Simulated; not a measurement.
# CHGaP (quartet): from a generated start to a stationary point

Aim: relax a generated start of CHGaP (quartet) and see which bonds hold.

Program: an electronic-structure code, Gaussian basis. Level of theory: UKS PBE0/def2-TZVP. These are calculated values, not measurements.

## Step 1: Where the work starts

4 atoms, charge 0, spin multiplicity 4.

Atoms are counted from 1 here; the program's logs count them from 0.

Bond lengths: Ga1–C2 2.004 Å, Ga1–H4 1.757 Å, C2–P3 1.724 Å. Angles: C2–Ga1–H4 120.2°, Ga1–C2–P3 136.0°.

The start was built by rule and, where that kept it together, relaxed with GFN2-xTB. Sticks and bond lists go by distance. No spin-orbit coupling is included. 

## Step 2: The run

The input, in.yaml:

```yaml
crystal:
  periodic: [false, false, false]
  atoms:
    - {symbol: Ga, position_ang: [-1.131242, -0.020605, -0.001770]}
    - {symbol: C, position_ang: [0.784136, 0.567946, 0.006057]}
    - {symbol: P, position_ang: [2.321229, -0.211957, 0.001413]}
    - {symbol: H, position_ang: [-2.422379, 1.171008, 0.006813]}
basis:
  gaussian: {orbitals: def2-TZVP}
magnetization: {spin_polarized: true, initial_magnetization: 3}
hamiltonian: {xc: pbe0}
relax: {f_tol: 0.004, max_steps: 80}
```

On the command line:

```
$ dft run in.yaml --threads 1 --pin off --events-out ev --progress --plain --max-ram 2176MiB
```

What it wrote:

```text
Functional definition: PBE0
  name "PBE0"
  cite "Adamo & Barone, J. Chem. Phys. 110, 6158 (1999) doi:10.1063/1.478522"
  cite "Perdew, Burke & Ernzerhof, Phys. Rev. Lett. 77, 3865 (1996) doi:10.1103/PhysRevLett.77.3865"
  parent pbe
  parameter a = 0.25
  parameter kappa = 0.804
  parameter beta = 0.06672455060314922
  exchange = (1 - a)*pbe_x(kappa = kappa, mu = beta*pi^2/3) + a*exact_x
  correlation = pbe_c(beta = beta)
919 factors; their error is unknown
mean field evaluation 1: about -62695.6112 eV, gradient 3.6e1 eV
mean field evaluation 2: about -62660.7359 eV, gradient 6.9e1 eV
mean field evaluation 4: about -62700.7041 eV, gradient 1.4e1 eV
mean field evaluation 8: about -62702.4862 eV, gradient 2.1e-1 eV
mean field evaluation 16: about -62702.6895 eV, gradient 5.3e-3 eV
mean field evaluation 32: about -62703.0283 eV, gradient 1.1e0 eV
mean field -62703.08431690 eV, -2304.2958469689 hartree, gradient 7.4e-6 eV, S^2 3.794181; 6 other end points of the search recorded, 0 dependent functions left out
the calculation of the forces begins
reference -62703.08434523 eV, -2304.2958480101 hartree; 28, 25 occupied and 94, 97 virtual orbitals, 919 factors
relax step   1: F+E_penalty+E_count = -62703.08431690 eV  Δ(F+E_penalty+E_count) = +0.000e0 eV  max|allowed force component| = 1.796e0 eV/Å  Δτ_max = 0.0000 Å  (197 SCF iters, accepted)
these checks for a lower state are left out or cut short: starts, cluster_reference, orbital_swaps, neighbouring_geometries, increment
919 factors; their error is unknown
mean field evaluation 64: about -62703.1930 eV, gradient 4.7e-1 eV
mean field -62703.40075861 eV, -2304.3074759874 hartree, gradient 9.7e-6 eV, S^2 3.790954; 0 other end points of the search recorded, 0 dependent functions left out
the calculation of the forces begins
reference -62703.40078727 eV, -2304.3074770406 hartree; 28, 25 occupied and 94, 97 virtual orbitals, 919 factors
relax step   2: F+E_penalty+E_count = -62703.40075861 eV  Δ(F+E_penalty+E_count) = -3.164e-1 eV  max|allowed force component| = 1.186e0 eV/Å  Δτ_max = 0.1335 Å  (63 SCF iters, accepted)
these checks for a lower state are left out or cut short: starts, cluster_reference, orbital_swaps, neighbouring_geometries, increment
919 factors; their error is unknown
mean field -62703.48639764 eV, -2304.3106231637 hartree, gradient 5.1e-6 eV, S^2 3.790497; 0 other end points of the search recorded, 0 dependent functions left out
the calculation of the forces begins
reference -62703.48642630 eV, -2304.3106242169 hartree; 28, 25 occupied and 94, 97 virtual orbitals, 919 factors
relax step   3: F+E_penalty+E_count = -62703.48639764 eV  Δ(F+E_penalty+E_count) = -8.564e-2 eV  max|allowed force component| = 9.009e-1 eV/Å  Δτ_max = 0.1214 Å  (60 SCF iters, accepted)
these checks for a lower state are left out or cut short: starts, cluster_reference, orbital_swaps, neighbouring_geometries, increment
919 factors; their error is unknown
mean field evaluation 96: about -62703.5001 eV, gradient 5.2e-4 eV
mean field -62703.50012946 eV, -2304.3111277986 hartree, gradient 5.0e-6 eV, S^2 3.786580; 0 other end points of the search recorded, 0 dependent functions left out
the calculation of the forces begins
reference -62703.50015812 eV, -2304.3111288521 hartree; 28, 25 occupied and 94, 97 virtual orbitals, 919 factors
relax step   4: F+E_penalty+E_count = -62703.50012946 eV  Δ(F+E_penalty+E_count) = -1.373e-2 eV  max|allowed force component| = 4.111e-1 eV/Å  Δτ_max = 0.0344 Å  (57 SCF iters, accepted)
these checks for a lower state are left out or cut short: starts, cluster_reference, orbital_swaps, neighbouring_geometries, increment
919 factors; their error is unknown
mean field -62703.50616338 eV, -2304.3113495411 hartree, gradient 3.8e-6 eV, S^2 3.782735; 0 other end points of the search recorded, 0 dependent functions left out
the calculation of the forces begins
reference -62703.50619207 eV, -2304.3113505957 hartree; 28, 25 occupied and 94, 97 virtual orbitals, 919 factors
relax step   5: F+E_penalty+E_count = -62703.50616338 eV  Δ(F+E_penalty+E_count) = -6.034e-3 eV  max|allowed force component| = 5.145e-2 eV/Å  Δτ_max = 0.0272 Å  (57 SCF iters, accepted)
these checks for a lower state are left out or cut short: starts, cluster_reference, orbital_swaps, neighbouring_geometries, increment
919 factors; their error is unknown
mean field evaluation 128: about -62703.5082 eV, gradient 6.3e-6 eV
mean field -62703.50821514 eV, -2304.3114249422 hartree, gradient 5.9e-7 eV, S^2 3.781662; 0 other end points of the search recorded, 0 dependent functions left out
the calculation of the forces begins
reference -62703.50824391 eV, -2304.3114259994 hartree; 28, 25 occupied and 94, 97 virtual orbitals, 919 factors
relax step   6: F+E_penalty+E_count = -62703.50821514 eV  Δ(F+E_penalty+E_count) = -2.052e-3 eV  max|allowed force component| = 1.157e-1 eV/Å  Δτ_max = 0.0270 Å  (102 SCF iters, accepted)
these checks for a lower state are left out or cut short: starts, cluster_reference, orbital_swaps, neighbouring_geometries, increment
919 factors; their error is unknown
mean field -62703.50966103 eV, -2304.3114780776 hartree, gradient 1.2e-6 eV, S^2 3.779370; 0 other end points of the search recorded, 0 dependent functions left out
the calculation of the forces begins
reference -62703.50968981 eV, -2304.3114791352 hartree; 28, 25 occupied and 94, 97 virtual orbitals, 919 factors
relax step   7: F+E_penalty+E_count = -62703.50966103 eV  Δ(F+E_penalty+E_count) = -1.446e-3 eV  max|allowed force component| = 4.179e-2 eV/Å  Δτ_max = 0.0417 Å  (58 SCF iters, accepted)
these checks for a lower state are left out or cut short: starts, cluster_reference, orbital_swaps, neighbouring_geometries, increment
919 factors; their error is unknown
mean field -62703.50984834 eV, -2304.3114849610 hartree, gradient 2.1e-6 eV, S^2 3.779544; 0 other end points of the search recorded, 0 dependent functions left out
the calculation of the forces begins
reference -62703.50987713 eV, -2304.3114860190 hartree; 28, 25 occupied and 94, 97 virtual orbitals, 919 factors
relax step   8: F+E_penalty+E_count = -62703.50984834 eV  Δ(F+E_penalty+E_count) = -1.873e-4 eV  max|allowed force component| = 1.051e-2 eV/Å  Δτ_max = 0.0067 Å  (57 SCF iters, accepted)
these checks for a lower state are left out or cut short: starts, cluster_reference, orbital_swaps, neighbouring_geometries, increment
919 factors; their error is unknown
mean field evaluation 160: about -62703.5098 eV, gradient 6.2e-2 eV
mean field -62703.50985390 eV, -2304.3114851653 hartree, gradient 8.1e-6 eV, S^2 3.779509; 0 other end points of the search recorded, 0 dependent functions left out
the calculation of the forces begins
reference -62703.50988269 eV, -2304.3114862232 hartree; 28, 25 occupied and 94, 97 virtual orbitals, 919 factors
relax step   9: F+E_penalty+E_count = -62703.50985390 eV  Δ(F+E_penalty+E_count) = -5.559e-6 eV  max|allowed force component| = 4.627e-3 eV/Å  Δτ_max = 0.0006 Å  (44 SCF iters, accepted)
these checks for a lower state are left out or cut short: starts, cluster_reference, orbital_swaps, neighbouring_geometries, increment
919 factors; their error is unknown
mean field -62703.50985453 eV, -2304.3114851884 hartree, gradient 8.9e-6 eV, S^2 3.779501; 0 other end points of the search recorded, 0 dependent functions left out
the calculation of the forces begins
reference -62703.50988331 eV, -2304.3114862462 hartree; 28, 25 occupied and 94, 97 virtual orbitals, 919 factors
relax step  10: F+E_penalty+E_count = -62703.50985453 eV  Δ(F+E_penalty+E_count) = -6.268e-7 eV  max|allowed force component| = 2.162e-4 eV/Å  Δτ_max = 0.0003 Å  (43 SCF iters, accepted)
919 factors; their error is unknown
mean field evaluation 192: about -62703.2197 eV, gradient 1.4e-2 eV
mean field -62703.50985453 eV, -2304.3114851884 hartree, gradient 8.9e-6 eV, S^2 3.779501; 3 other end points of the search recorded, 0 dependent functions left out
the calculation of the forces begins
reference -62703.50988331 eV, -2304.3114862462 hartree; 28, 25 occupied and 94, 97 virtual orbitals, 919 factors
Total energy: -62703.50988331 eV, -2304.3114862462 hartree
Atom 0 at    -1.197062     0.069042    -0.001082 Å, force    -0.000078     0.000057     0.000000 eV/Å
Atom 1 at     0.682197     0.252561     0.003164 Å, force     0.000216    -0.000057    -0.000000 eV/Å
Atom 2 at     2.359882    -0.007078     0.003254 Å, force    -0.000175     0.000043     0.000000 eV/Å
Atom 3 at    -2.293272     1.191866     0.007177 Å, force     0.000037    -0.000044    -0.000000 eV/Å
Dipole moment:    -0.172682    -0.048610    -0.000667 e Å
```

It took 3.6 min on 1 thread of Arm Neoverse V1, shared host; peak memory 0.48 GiB.

The steps of the relaxation:

| step | energy from step 1 (eV) | largest force component (eV/Å) |
| --- | --- | --- |
| 1 | 0.0000 | 1.7962 |
| 2 | -0.3164 | 1.1860 |
| 3 | -0.4021 | 0.9009 |
| 4 | -0.4158 | 0.4111 |
| 5 | -0.4218 | 0.0515 |
| 6 | -0.4239 | 0.1157 |
| 7 | -0.4253 | 0.0418 |
| 8 | -0.4255 | 0.0105 |
| 9 | -0.4255 | 0.0046 |
| 10 | -0.4255 | 0.0002 |

Distances of close pairs at the start and the end, largest changes first:

| bond | before (Å) | after (Å) | change (Å) |
| --- | --- | --- | --- |
| Ga1–H4 | 1.757 | 1.569 | -0.188 |
| Ga1–C2 | 2.004 | 1.888 | -0.116 |
| C2–P3 | 1.724 | 1.698 | -0.026 |

Mulliken charges at the end point, from the report:

| atom | value (e) |
| --- | --- |
| Ga1 | 0.16 |
| C2 | -0.15 |
| P3 | 0.03 |
| H4 | -0.03 |

At the end: Bond lengths: Ga1–C2 1.888 Å, Ga1–H4 1.569 Å, C2–P3 1.698 Å. Angles: C2–Ga1–H4 128.7°, Ga1–C2–P3 165.6°.

## Step 3: Outcome

```
                  quantity           value
                     steps              10
             energy gained        0.426 eV
shift from the start (rms)         0.214 Å
              total energy  -62703.5099 eV
             dipole moment          0.86 D
                      ⟨S²⟩           3.780
```

The bonds of the start are those of the end. Ga1–H4 went from 1.757 to 1.569 Å. No vibrations were run, so this is a stationary point, not a proven minimum, and this spin need not be the ground state's.
